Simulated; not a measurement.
# HfO2: symmetry broken, then relaxed, part 3 of 4

The task, for HfO2: break the symmetry and see whether a relaxation comes back and disturb the structure and relax it again.

DFT r2SCAN, scalar-relativistic, plane waves, PAW. The steps go on from the part before.

## Step 7: The disturbed cell, one point

Input file input.yaml:

```yaml
crystal:
  lattice:
    - [4.838203635, 0.0, 0.0]
    - [0.0, 4.838203635, 0.0]
    - [0.0, 0.0, 3.220347915]
  atoms:
    - { symbol: Hf, position: [0.0019165641, 0.0119976726, 0.0132114468] }
    - { symbol: Hf, position: [0.4892259849, 0.5013539288, 0.515452817] }
    - { symbol: O, position: [0.1830971475, 0.8027384536, 0.5187582568] }
    - { symbol: O, position: [0.3063484045, 0.2973303562, -0.0263934634] }
    - { symbol: O, position: [0.7072684374, 0.6933744412, -0.0263887771] }
    - { symbol: O, position: [0.8121434616, 0.1932051476, 0.5053597199] }
basis:
  ecutwfc: 500
kpoints:
  mp_grid: { grid: [6, 6, 8] }
hamiltonian:
  xc: r2scan
scf:
  occupations: { method: gaussian, width: 0.05 }
output:
  forces: true
  stress: true
  eigenvalues: true
```

Command:

```sh
dft run input.yaml --threads 2 --pin off --max-ram 5120MiB --backend cpu --events-out ev --progress --plain --runs-dir out
```

Log, cut to the lines that bear on the results:

```text
Warning: RAYON_NUM_THREADS=2 ignored (pool sized by the plan → 2); use --threads N
[...]
Pseudopotentials: kind: paw
Pseudopotential: Hf, paw, valence charge 26, recommended cutoff 500 eV (meta_gga), Hf.paw
Pseudopotential: O, paw, valence charge 6, recommended cutoff 500 eV (meta_gga), O.paw
Functional definition: r2SCAN
[...]
Crystal: 6 atoms, lattice volume = 75.383 Å³
[...]
  atom   3  O      0.98005102    -0.46480464    -0.67052923
  atom   4  O      0.49930863     0.44163903     1.03103472
  atom   5  O     -1.01650362    -0.45430554     0.58328547
  atom   6  O     -0.84331417     0.76933927    -0.01246903
[...]
--- Stress (GPa, compression-positive) ---
        1.337837       1.596668      -1.968569
        1.596668       1.500533      -0.223196
       -1.968568      -0.223197       2.028306
  P = ⅓ Tr σ = 1.6222 GPa (16.222 kbar)
--- Band table (eV; the first three rows and the last of 148) ---
[...]
```

Run time: 51 s. Hardware: 2 threads of Intel Xeon Platinum 8175M at 2.50GHz (Skylake/Cascade Lake), shared host; peak memory 0.82 GiB.

## Step 8: Relaxing from there

Edit input.yaml of step 7 so:

```diff
@@ -24 +24,6 @@
   eigenvalues: true
+relax:
+  adjacent_minimum: "off"
+  f_tol: 0.01
+  max_steps: 80
+  cell: { stress_tol: 0.1 }
```

Command:

```sh
dft run input.yaml --threads 2 --pin off --max-ram 5120MiB --backend cpu --events-out ev --progress --plain --runs-dir out
```

Log:

```text
Warning: RAYON_NUM_THREADS=2 ignored (pool sized by the plan → 2); use --threads N
[... 10 set-up lines as earlier in the session ...]
Crystal: 6 atoms, lattice volume = 75.383 Å³
Basis set: ecut = 500 eV, 1931 PW (Γ), exchange–correlation on 144×144×96 points (64 copies of the dense FFT grid, shifted against one another)
Bands: 46, of which v1, the nominal top of the filled ones, is band 38 counted from 1 (37 counted from 0)
[... 2 set-up lines as earlier in the session ...]
k-points: 148 of 288 (time reversal used)
[... 10 set-up lines as earlier in the session ...]
SCF iter   1: F=—  HF=-33752.302037 eV  |F-HF|=—  |Δ(HF+E_count)|=         —  Δρ=1.08e-2  dr2=7.69e-2  dr2_τ=4.06e-1  ethr=1.77e-3  ⟨swp⟩=5.9  Hψ=22612  notcnv=0  defer=27
preconditioner: auto → Resta (q_TF=auto, 2.732 Å⁻¹)  ε∞=4.7  [insulator: Δε(μ)=4.647 eV  Ē_g=18.980 eV  σ=0.050 eV  W_gap=1.00  n_scr=30 (ndim 8)  ℏωp=36.3 eV  f_vac=0.091  D(μ)=0.00/eV (n_scr^D=0)  ε∞_Penn≈4.7]
SCF iter   2: F=—  HF=-33752.362083 eV  |F-HF|=—  |Δ(HF+E_count)|=   6.00e-2  Δρ=5.34e-3  dr2=1.62e-2  dr2_τ=3.03e-3  ethr=1.01e-4  ⟨swp⟩=2.0  Hψ=14554  notcnv=0  defer=247
SCF iter   3: F=—  HF=-33752.360949 eV  |F-HF|=—  |Δ(HF+E_count)|=   1.13e-3  Δρ=3.39e-3  dr2=4.10e-3  dr2_τ=7.69e-4  ethr=2.14e-5  ⟨swp⟩=2.0  Hψ=9745  notcnv=0  defer=247
SCF iter   4: F=—  HF=-33752.360905 eV  |F-HF|=—  |Δ(HF+E_count)|=   4.40e-5  Δρ=8.42e-4  dr2=5.37e-4  dr2_τ=9.90e-5  ethr=5.39e-6  ⟨swp⟩=2.3  Hψ=10225  notcnv=0  defer=247
SCF iter   5: F=—  HF=-33752.360885 eV  |F-HF|=—  |Δ(HF+E_count)|=   1.97e-5  Δρ=2.22e-4  dr2=2.14e-5  dr2_τ=3.37e-6  ethr=7.07e-7  ⟨swp⟩=2.0  Hψ=11373  notcnv=0  defer=247
SCF iter   6: F=—  HF=-33752.360896 eV  |F-HF|=—  |Δ(HF+E_count)|=   1.06e-5  Δρ=9.99e-5  dr2=6.31e-6  dr2_τ=9.47e-7  ethr=2.82e-8  ⟨swp⟩=2.0  Hψ=10996  notcnv=0  defer=247
SCF iter   7: F=—  HF=-33752.360895 eV  |F-HF|=—  |Δ(HF+E_count)|=   8.23e-7  Δρ=2.92e-5  dr2=5.28e-7  dr2_τ=6.29e-8  ethr=8.31e-9  ⟨swp⟩=2.0  Hψ=10952  notcnv=0  defer=247
SCF iter   8: F=—  HF=-33752.360895 eV  |F-HF|=—  |Δ(HF+E_count)|=   1.07e-7  Δρ=1.59e-5  dr2=1.85e-7  dr2_τ=1.44e-8  ethr=1.32e-10  ⟨swp⟩=10.0  Hψ=30836  notcnv=0
SCF iter   9: F=-33752.360895 eV  HF=-33752.360895 eV  |F-HF|=2.02e-8  |Δ(HF+E_count)|=   2.48e-8  Δρ=3.92e-6  dr2=1.00e-8  dr2_τ=1.24e-9  ethr=1.32e-10  ⟨swp⟩=4.0  Hψ=24275  notcnv=0
SCF 1 converged in 9 iterations: F = -33752.360895 eV  dr2 = 1.00e-8
relax step   1: F+E_penalty+E_count = -33752.36089507 eV  Δ(F+E_penalty+E_count) = +0.000e0 eV  max|allowed force component| = 1.223e0 eV/Å  Δτ_max = 0.0000 Å  P = +1.622 GPa  Ω = 75.383 Å³  (9 SCF iters, dr2 threshold 1.00e-7 eV, accepted)
Crystal: 6 atoms, lattice volume = 75.593 Å³
[... 2 set-up lines as earlier in the session ...]
iter 1 solved again at ethr=1.54e-4 eV; its pass at ethr=3.10e-3 eV (dr2=1.17e-1 eV) is discarded
SCF iter   1: F=—  HF=-33752.339621 eV  |F-HF|=—  |Δ(HF+E_count)|=         —  Δρ=1.79e-2  dr2=1.19e-1  dr2_τ=2.21e0  ethr=1.54e-4  ⟨swp⟩=1.3  Hψ=34178  notcnv=0
preconditioner: auto → Resta (q_TF=auto, 2.731 Å⁻¹)  ε∞=4.7  [insulator: Δε(μ)=4.523 eV  Ē_g=18.764 eV  σ=0.050 eV  W_gap=1.00  n_scr=30 (ndim 8)  ℏωp=36.2 eV  f_vac=0.098  D(μ)=0.00/eV (n_scr^D=0)  ε∞_Penn≈4.7]
SCF iter   2: F=—  HF=-33752.554076 eV  |F-HF|=—  |Δ(HF+E_count)|=   2.14e-1  Δρ=8.59e-3  dr2=2.21e-2  dr2_τ=4.50e-3  ethr=1.54e-4  ⟨swp⟩=3.0  Hψ=14031  notcnv=0  defer=1
SCF iter   3: F=—  HF=-33752.555671 eV  |F-HF|=—  |Δ(HF+E_count)|=   1.59e-3  Δρ=2.82e-3  dr2=4.09e-3  dr2_τ=5.98e-4  ethr=2.90e-5  ⟨swp⟩=2.8  Hψ=13219  notcnv=0
SCF iter   4: F=—  HF=-33752.555593 eV  |F-HF|=—  |Δ(HF+E_count)|=   7.82e-5  Δρ=9.67e-4  dr2=6.79e-4  dr2_τ=5.78e-5  ethr=5.38e-6  ⟨swp⟩=2.0  Hψ=10894  notcnv=0
SCF iter   5: F=—  HF=-33752.555816 eV  |F-HF|=—  |Δ(HF+E_count)|=   2.23e-4  Δρ=3.16e-4  dr2=7.29e-5  dr2_τ=1.03e-5  ethr=8.94e-7  ⟨swp⟩=2.0  Hψ=11581  notcnv=0
SCF iter   6: F=—  HF=-33752.555789 eV  |F-HF|=—  |Δ(HF+E_count)|=   2.64e-5  Δρ=1.71e-4  dr2=1.57e-5  dr2_τ=1.74e-6  ethr=9.59e-8  ⟨swp⟩=2.0  Hψ=12432  notcnv=0
SCF iter   7: F=—  HF=-33752.555791 eV  |F-HF|=—  |Δ(HF+E_count)|=   1.93e-6  Δρ=5.05e-5  dr2=2.02e-6  dr2_τ=1.65e-7  ethr=2.07e-8  ⟨swp⟩=2.0  Hψ=12361  notcnv=0  defer=1
SCF iter   8: F=-33752.555792 eV  HF=-33752.555792 eV  |F-HF|=1.55e-7  |Δ(HF+E_count)|=   8.20e-7  Δρ=2.23e-5  dr2=3.36e-7  dr2_τ=4.25e-8  ethr=7.89e-10  ⟨swp⟩=5.9  Hψ=28696  notcnv=0
SCF 2 converged in 8 iterations: F = -33752.555792 eV  dr2 = 3.36e-7
relax step   2: F+E_penalty+E_count = -33752.55579192 eV  Δ(F+E_penalty+E_count) = -1.949e-1 eV  max|allowed force component| = 8.270e-1 eV/Å  Δτ_max = 0.1189 Å  P = +0.112 GPa  Ω = 75.593 Å³  energy of the carried Pulay correction = -9.652e-5 eV  (8 SCF iters, dr2 threshold 6.00e-7 eV, accepted)
Crystal: 6 atoms, lattice volume = 75.456 Å³
iter 1 solved again at ethr=8.49e-5 eV; its pass at ethr=3.10e-3 eV (dr2=6.45e-2 eV) is discarded
SCF iter   1: F=—  HF=-33752.431718 eV  |F-HF|=—  |Δ(HF+E_count)|=         —  Δρ=1.25e-2  dr2=6.41e-2  dr2_τ=8.81e-1  ethr=8.49e-5  ⟨swp⟩=1.2  Hψ=32396  notcnv=0
preconditioner: auto → Resta (q_TF=auto, 2.732 Å⁻¹)  ε∞=4.7  [insulator: Δε(μ)=4.520 eV  Ē_g=18.800 eV  σ=0.050 eV  W_gap=1.00  n_scr=30 (ndim 8)  ℏωp=36.3 eV  f_vac=0.096  D(μ)=0.00/eV (n_scr^D=0)  ε∞_Penn≈4.7]
SCF iter   2: F=—  HF=-33752.623940 eV  |F-HF|=—  |Δ(HF+E_count)|=   1.92e-1  Δρ=6.37e-3  dr2=1.34e-2  dr2_τ=1.55e-3  ethr=8.43e-5  ⟨swp⟩=2.7  Hψ=13722  notcnv=0
SCF iter   3: F=—  HF=-33752.621266 eV  |F-HF|=—  |Δ(HF+E_count)|=   2.67e-3  Δρ=1.25e-3  dr2=5.98e-4  dr2_τ=1.14e-4  ethr=1.77e-5  ⟨swp⟩=2.0  Hψ=13201  notcnv=0
SCF iter   4: F=—  HF=-33752.621378 eV  |F-HF|=—  |Δ(HF+E_count)|=   1.12e-4  Δρ=4.84e-4  dr2=8.77e-5  dr2_τ=1.92e-5  ethr=7.87e-7  ⟨swp⟩=2.0  Hψ=11197  notcnv=0
SCF iter   5: F=—  HF=-33752.621407 eV  |F-HF|=—  |Δ(HF+E_count)|=   2.85e-5  Δρ=1.51e-4  dr2=1.00e-5  dr2_τ=1.83e-6  ethr=1.15e-7  ⟨swp⟩=2.0  Hψ=11785  notcnv=0
SCF iter   6: F=—  HF=-33752.621408 eV  |F-HF|=—  |Δ(HF+E_count)|=   1.00e-6  Δρ=7.99e-5  dr2=3.45e-6  dr2_τ=6.07e-7  ethr=1.32e-8  ⟨swp⟩=2.0  Hψ=12438  notcnv=0
SCF iter   7: F=-33752.621407 eV  HF=-33752.621407 eV  |F-HF|=2.01e-7  |Δ(HF+E_count)|=   5.34e-7  Δρ=2.55e-5  dr2=3.99e-7  dr2_τ=3.73e-8  ethr=7.89e-10  ⟨swp⟩=3.5  Hψ=31261  notcnv=0
SCF 3 converged in 7 iterations: F = -33752.621407 eV  dr2 = 3.99e-7
relax step   3: F+E_penalty+E_count = -33752.62140739 eV  Δ(F+E_penalty+E_count) = -6.562e-2 eV  max|allowed force component| = 1.407e-2 eV/Å  Δτ_max = 0.0836 Å  P = -0.182 GPa  Ω = 75.456 Å³  energy of the carried Pulay correction = -3.355e-5 eV  (7 SCF iters, dr2 threshold 6.00e-7 eV, accepted)
Crystal: 6 atoms, lattice volume = 75.454 Å³
iter 1 solved again at ethr=5.36e-10 eV; its pass at ethr=3.10e-3 eV (dr2=4.08e-7 eV) is discarded
SCF iter   1: F=—  HF=-33752.621408 eV  |F-HF|=—  |Δ(HF+E_count)|=         —  Δρ=2.58e-5  dr2=4.06e-7  dr2_τ=9.99e-8  ethr=5.36e-10  ⟨swp⟩=1.4  Hψ=25566  notcnv=0
preconditioner: auto → Resta (q_TF=auto, 2.732 Å⁻¹)  ε∞=4.7  [insulator: Δε(μ)=4.531 eV  Ē_g=18.807 eV  σ=0.050 eV  W_gap=1.00  n_scr=30 (ndim 8)  ℏωp=36.3 eV  f_vac=0.096  D(μ)=0.00/eV (n_scr^D=0)  ε∞_Penn≈4.7]
SCF iter   2: F=-33752.621409 eV  HF=-33752.621409 eV  |F-HF|=8.24e-8  |Δ(HF+E_count)|=   1.83e-7  Δρ=1.64e-5  dr2=1.90e-7  dr2_τ=1.04e-8  ethr=5.11e-10  ⟨swp⟩=3.0  Hψ=22333  notcnv=0
SCF 4 converged in 2 iterations: F = -33752.621409 eV  dr2 = 1.90e-7
relax step   4: F+E_penalty+E_count = -33752.62140875 eV  Δ(F+E_penalty+E_count) = -1.361e-6 eV  max|allowed force component| = 1.394e-2 eV/Å  Δτ_max = 0.0000 Å  P = -0.178 GPa  Ω = 75.454 Å³  energy of the carried Pulay correction = -3.292e-5 eV  (2 SCF iters, dr2 threshold 3.89e-7 eV, accepted)
Crystal: 6 atoms, lattice volume = 75.398 Å³
iter 1 solved again at ethr=1.22e-7 eV; its pass at ethr=3.10e-3 eV (dr2=9.23e-5 eV) is discarded
SCF iter   1: F=—  HF=-33752.621237 eV  |F-HF|=—  |Δ(HF+E_count)|=         —  Δρ=5.15e-4  dr2=9.07e-5  dr2_τ=2.64e-3  ethr=1.22e-7  ⟨swp⟩=3.0  Hψ=33132  notcnv=0
preconditioner: auto → Resta (q_TF=auto, 2.732 Å⁻¹)  ε∞=4.7  [insulator: Δε(μ)=4.531 eV  Ē_g=18.810 eV  σ=0.050 eV  W_gap=1.00  n_scr=30 (ndim 8)  ℏωp=36.3 eV  f_vac=0.096  D(μ)=0.00/eV (n_scr^D=0)  ε∞_Penn≈4.7]
SCF iter   2: F=—  HF=-33752.621539 eV  |F-HF|=—  |Δ(HF+E_count)|=   3.02e-4  Δρ=2.65e-4  dr2=3.13e-5  dr2_τ=3.35e-6  ethr=1.19e-7  ⟨swp⟩=2.0  Hψ=12432  notcnv=0
SCF iter   3: F=—  HF=-33752.621541 eV  |F-HF|=—  |Δ(HF+E_count)|=   2.75e-6  Δρ=7.30e-5  dr2=2.52e-6  dr2_τ=5.18e-7  ethr=4.12e-8  ⟨swp⟩=2.4  Hψ=9961  notcnv=0
SCF iter   4: F=—  HF=-33752.621544 eV  |F-HF|=—  |Δ(HF+E_count)|=   2.87e-6  Δρ=3.34e-5  dr2=4.63e-7  dr2_τ=9.52e-8  ethr=3.32e-9  ⟨swp⟩=2.0  Hψ=12372  notcnv=0
SCF iter   5: F=-33752.621545 eV  HF=-33752.621545 eV  |F-HF|=8.14e-8  |Δ(HF+E_count)|=   1.67e-7  Δρ=1.78e-5  dr2=1.15e-7  dr2_τ=1.61e-8  ethr=5.03e-10  ⟨swp⟩=5.3  Hψ=26472  notcnv=0
SCF 5 converged in 5 iterations: F = -33752.621545 eV  dr2 = 1.15e-7
relax step   5: F+E_penalty+E_count = -33752.62154461 eV  Δ(F+E_penalty+E_count) = -1.359e-4 eV  max|allowed force component| = 3.138e-3 eV/Å  Δτ_max = 0.0041 Å  P = -0.041 GPa  Ω = 75.398 Å³  energy of the carried Pulay correction = -6.956e-6 eV  (5 SCF iters, dr2 threshold 3.82e-7 eV, accepted)
Crystal: 6 atoms, lattice volume = 75.382 Å³
iter 1 solved again at ethr=1.59e-8 eV; its pass at ethr=3.10e-3 eV (dr2=1.21e-5 eV) is discarded
SCF iter   1: F=—  HF=-33752.621542 eV  |F-HF|=—  |Δ(HF+E_count)|=         —  Δρ=1.97e-4  dr2=1.17e-5  dr2_τ=3.97e-4  ethr=1.59e-8  ⟨swp⟩=3.0  Hψ=33258  notcnv=0
SCF iter   2: F=—  HF=-33752.621606 eV  |F-HF|=—  |Δ(HF+E_count)|=   6.37e-5  Δρ=1.05e-4  dr2=4.63e-6  dr2_τ=6.16e-7  ethr=1.54e-8  ⟨swp⟩=2.0  Hψ=12432  notcnv=0
SCF iter   3: F=—  HF=-33752.621607 eV  |F-HF|=—  |Δ(HF+E_count)|=   9.55e-7  Δρ=2.96e-5  dr2=4.16e-7  dr2_τ=8.70e-8  ethr=6.09e-9  ⟨swp⟩=3.0  Hψ=12438  notcnv=0
SCF iter   4: F=—  HF=-33752.621608 eV  |F-HF|=—  |Δ(HF+E_count)|=   3.94e-7  Δρ=1.49e-5  dr2=8.56e-8  dr2_τ=2.19e-8  ethr=5.48e-10  ⟨swp⟩=2.0  Hψ=12432  notcnv=0
SCF iter   5: F=-33752.621608 eV  HF=-33752.621608 eV  |F-HF|=2.71e-8  |Δ(HF+E_count)|=   3.18e-8  Δρ=8.79e-6  dr2=2.48e-8  dr2_τ=3.84e-9  ethr=7.29e-11  ⟨swp⟩=4.1  Hψ=24266  notcnv=0
SCF 6 converged in 5 iterations: F = -33752.621608 eV  dr2 = 2.48e-8
relax step   6: F+E_penalty+E_count = -33752.62160763 eV  Δ(F+E_penalty+E_count) = -6.302e-5 eV  max|allowed force component| = 4.514e-4 eV/Å  Δτ_max = 0.0014 Å  P = +0.002 GPa  Ω = 75.382 Å³  energy of the carried Pulay correction = +4.247e-7 eV  (5 SCF iters, dr2 threshold 5.54e-8 eV, accepted)
[... 1 set-up line as earlier in the session ...]
iter 1 solved again at ethr=8.68e-8 eV; its pass at ethr=3.10e-3 eV (dr2=6.60e-5 eV) is discarded
SCF iter   1: F=—  HF=-33752.621609 eV  |F-HF|=—  |Δ(HF+E_count)|=         —  Δρ=8.81e-6  dr2=2.53e-8  dr2_τ=3.91e-9  ethr=8.68e-8  ⟨swp⟩=3.1  Hψ=41376  notcnv=0
SCF iter   2: F=—  HF=-33752.621607 eV  |F-HF|=—  |Δ(HF+E_count)|=   2.13e-6  Δρ=5.25e-6  dr2=9.91e-9  dr2_τ=1.39e-9  ethr=3.33e-11  ⟨swp⟩=2.7  Hψ=12724  notcnv=0
SCF iter   3: F=—  HF=-33752.621607 eV  |F-HF|=—  |Δ(HF+E_count)|=   1.22e-8  Δρ=1.81e-6  dr2=2.06e-9  dr2_τ=4.30e-10  ethr=1.30e-11  ⟨swp⟩=2.0  Hψ=11361  notcnv=0
SCF iter   4: F=-33752.621607 eV  HF=-33752.621607 eV  |F-HF|=5.09e-11  |Δ(HF+E_count)|=  7.28e-12  Δρ=5.45e-7  dr2=2.18e-10  dr2_τ=2.20e-11  ethr=1.00e-12  ⟨swp⟩=3.7  Hψ=31624  notcnv=0
SCF 7 converged in 4 iterations: F = -33752.621607 eV  dr2 = 2.18e-10
relax step   7: F+E_penalty+E_count = -33752.62160669 eV  Δ(F+E_penalty+E_count) = +9.331e-7 eV  max|allowed force component| = 4.367e-4 eV/Å  Δτ_max = 0.0000 Å  P = +0.000 GPa  Ω = 75.382 Å³  stress off target by 4.65e-3 GPa  SCF on the basis re-selected at this cell (its energy is not comparable with the rows above)  (4 SCF iters)
basis re-selected at this cell: Δ(F+E_penalty+E_count) = +9.331e-7 eV, ΔP = -0.001 GPa vs the last step (what re-selecting the basis moved, of the pressure what is left beyond the Pulay correction that the steps carried, after the strain that the cell walked since its last selection, with what the two solves' SCF thresholds leave and, on support functions, any second-order correction that the steps lacked; it is no measure of the basis error at this ecutwfc). This SCF's stress stands 4.65e-3 GPa from its target on what of the cell is left free (relax.cell.stress_tol is 1.00e-1 GPa) and its largest allowed force component is 4.37e-4 eV/Å (relax.f_tol is 1.00e-2 eV/Å): within both
SCF converged after 4 iterations
Free energy (F): -33752.621607 eV
Harris-Foulkes:  -33752.621607 eV  (|F-HF|=5.09e-11)
Internal energy: -33752.621607 eV  (E = F + TS)
E sigma→0 (E₀):  -33752.621607 eV
Fermi energy:    14.279825 eV
--- Per-component energies (eV) ---
  E_band       = -182.045577
  E_kinetic    = 1546.762916
  E_local      = -13026.578719  (includes V_loc(G=0)·N_el)
  E_nonlocal   = -2304.022111
  E_hartree    = 5929.193154
  E_xc         = -860.690600
  E_vxc        = -1009.353230  (∫ρ·V_xc dr)
  E_paw        = -14544.268274  (= ΣΔE_a)
  E_vpaw       = 2696.969424  (= ΣTr[D̂ρ^β])
  E_aug_tail   = 0.004042  (compensation charges beyond the density's cutoff)
  E_vtau       = 55.785918  (kinetic-family band-sum trace: ∫τ·v_τ [+ j·A + Jᵃ·Aᵃ] dr)
  E_ewald      = -10493.537296
  E_core_change = 0.515280  (= ΣΔE_core)
  E_smearing   = -0.000000  (= −TS)
  E_closure    = -0.000000  (closes the sum)
  Σ components = -33752.621607   (vs F -33752.621607, Δ=0.00e0)
--- Forces (eV/Å), atoms counted from 1 ---
  atom   1  Hf    -0.00000817     0.00006527    -0.00004845
  atom   2  Hf    -0.00009587     0.00005934     0.00011603
  atom   3  O      0.00043668    -0.00013698     0.00003159
  atom   4  O     -0.00034794    -0.00022326     0.00001039
  atom   5  O      0.00031180     0.00017886    -0.00009058
  atom   6  O     -0.00029682     0.00005672    -0.00001947
  max |Σ_I F_I| component: 4.88e-7 eV/Å
--- Stress (GPa, compression-positive) ---
       -0.004653       0.000085       0.000008
        0.000085       0.003313      -0.000302
        0.000008      -0.000302       0.002028
  P = ⅓ Tr σ = 0.0002 GPa (0.002 kbar)
--- Band table (eV; the first three rows and the last of 148) ---
  k-point 0: bands = ["-49.9360", "-49.9259", "-18.2362", "-18.2361", "-17.9242", "-17.9242", "-17.8027", "-17.7420", "-6.5877", "-5.8448", "-4.7469", "-4.7469", "1.6982", "1.6982", "1.7079", "1.7455", "1.7500", "1.7500", "1.7557", "1.7557", "1.7779", "1.7846", "1.8020", "1.8070", "1.8797", "1.8797", "6.5257", "6.9691", "7.7061", "8.4450", "8.4452", "10.1772", "10.1777", "10.3933", "11.3398", "11.6045", "11.6048", "12.0141", "16.5456", "16.6895", "17.7850", "18.1613", "18.1618", "18.9771", "20.4558", "20.9120"]
  k-point 1: bands = ["-49.9326", "-49.9233", "-18.2085", "-18.2085", "-17.9226", "-17.9226", "-17.8968", "-17.8431", "-6.4069", "-5.7138", "-4.8519", "-4.8519", "1.7032", "1.7032", "1.7141", "1.7471", "1.7516", "1.7516", "1.7569", "1.7569", "1.7751", "1.7805", "1.7973", "1.7988", "1.8667", "1.8667", "6.7792", "7.1600", "7.8694", "8.4298", "8.4299", "9.9615", "10.3648", "10.3652", "10.8102", "11.4128", "11.4131", "11.9101", "16.8535", "17.1562", "17.6725", "18.1134", "18.1139", "19.3576", "20.2330", "21.1992"]
  k-point 2: bands = ["-49.9243", "-49.9171", "-18.1371", "-18.1371", "-18.1150", "-18.0778", "-17.9226", "-17.9225", "-5.9622", "-5.4182", "-5.1016", "-5.1015", "1.7166", "1.7166", "1.7344", "1.7464", "1.7532", "1.7532", "1.7618", "1.7618", "1.7681", "1.7710", "1.7758", "1.8004", "1.8366", "1.8366", "7.4399", "7.6165", "8.3431", "8.4974", "8.4976", "9.0723", "9.7928", "10.6802", "10.6804", "10.9386", "10.9390", "11.5418", "17.4707", "17.5215", "18.0256", "18.1995", "18.2000", "19.6423", "20.3705", "21.8807"]
  k-point 147: bands = ["-49.9104", "-49.9103", "-18.3959", "-18.3959", "-17.9931", "-17.9931", "-17.9705", "-17.9705", "-5.5003", "-5.5003", "-5.1041", "-5.1040", "1.7448", "1.7448", "1.7509", "1.7509", "1.7531", "1.7531", "1.7584", "1.7584", "1.7606", "1.7606", "1.7948", "1.7949", "1.8041", "1.8041", "7.9312", "7.9312", "8.0307", "8.0307", "8.8991", "8.8991", "9.9818", "9.9818", "10.9488", "10.9488", "11.5268", "11.5268", "17.6846", "17.6846", "18.4201", "18.4201", "18.9908", "18.9908", "21.9444", "21.9444"]
--- Relaxed structure (6 steps of the walk, 6 accepted, 1 SCFs on fresh bases) ---
  F+E_penalty+E_count = -33752.62160669 eV   max|allowed force component| = 4.367e-4 eV/Å   (the final SCF, on the basis selected at the relaxed cell)
  cell:  # Å, volume = 75.3817 Å³
    - [4.838501387266212, -1.1932978823952904e-6, -1.521815656445849e-6]
    - [-1.1932978823952904e-6, 4.837936852096672, 2.5568644513214303e-6]
    - [-1.0129329490799214e-6, 1.7018698934425041e-6, 3.2202877696074297]
  atoms:
    - { symbol: Hf, position: [8.169537561633336e-7, -9.893613710263774e-7, 2.4053602846464096e-6] }
    - { symbol: Hf, position: [0.5000016745202174, 0.4999989854002795, 0.49999571967641043] }
    - { symbol: O, position: [0.19488102365509624, 0.8050463129012874, 0.5000006089216276] }
    - { symbol: O, position: [0.3051163667470765, 0.3050487935287796, -9.953011872981073e-7] }
    - { symbol: O, position: [0.6948833765799102, 0.6949529262820497, 1.1150207080454855e-6] }
    - { symbol: O, position: [0.8051167415439437, 0.19495397124897476, 0.5000011463221566] }
```

It took 5.3 min on 2 threads of Intel Xeon Platinum 8175M at 2.50GHz (Skylake/Cascade Lake), shared host; peak memory 0.86 GiB.

Step by step:

| step | E - E(step 1) (eV/cell) | largest force component (eV/Å) | pressure (GPa) | volume (Å³) |
| --- | --- | --- | --- | --- |
| 1 | 0.0000 | 1.2228 | 1.62 | 75.38 |
| 2 | -0.1949 | 0.8270 | 0.11 | 75.59 |
| 3 | -0.2605 | 0.0141 | -0.18 | 75.46 |
| 4 | -0.2605 | 0.0139 | -0.18 | 75.45 |
| 5 | -0.2607 | 0.0031 | -0.04 | 75.40 |
| 6 | -0.2607 | 0.0005 | 0.00 | 75.38 |
| 7 | -0.2607 | 0.0004 | 0.00 | 75.38 |

Step 1 is the start. Step 7 repeats the geometry before it on a plane-wave basis chosen anew for that cell, so its energy need not be comparable with the rows above.

|  | before | after | change |
| --- | --- | --- | --- |
| a (Å) | 4.838 | 4.839 | 0.0 % |
| b (Å) | 4.838 | 4.838 | 0.0 % |
| c (Å) | 3.220 | 3.220 | 0.0 % |
| volume (Å³/atom) | 12.56 | 12.56 | 0.0 % |
| shortest distance (Å) | 1.983 | 2.087 | +5.2 % |
| space group (0.01 Å) | P1 | P4_2/mnm | changed |

(Part 3 of 4 ends here.)
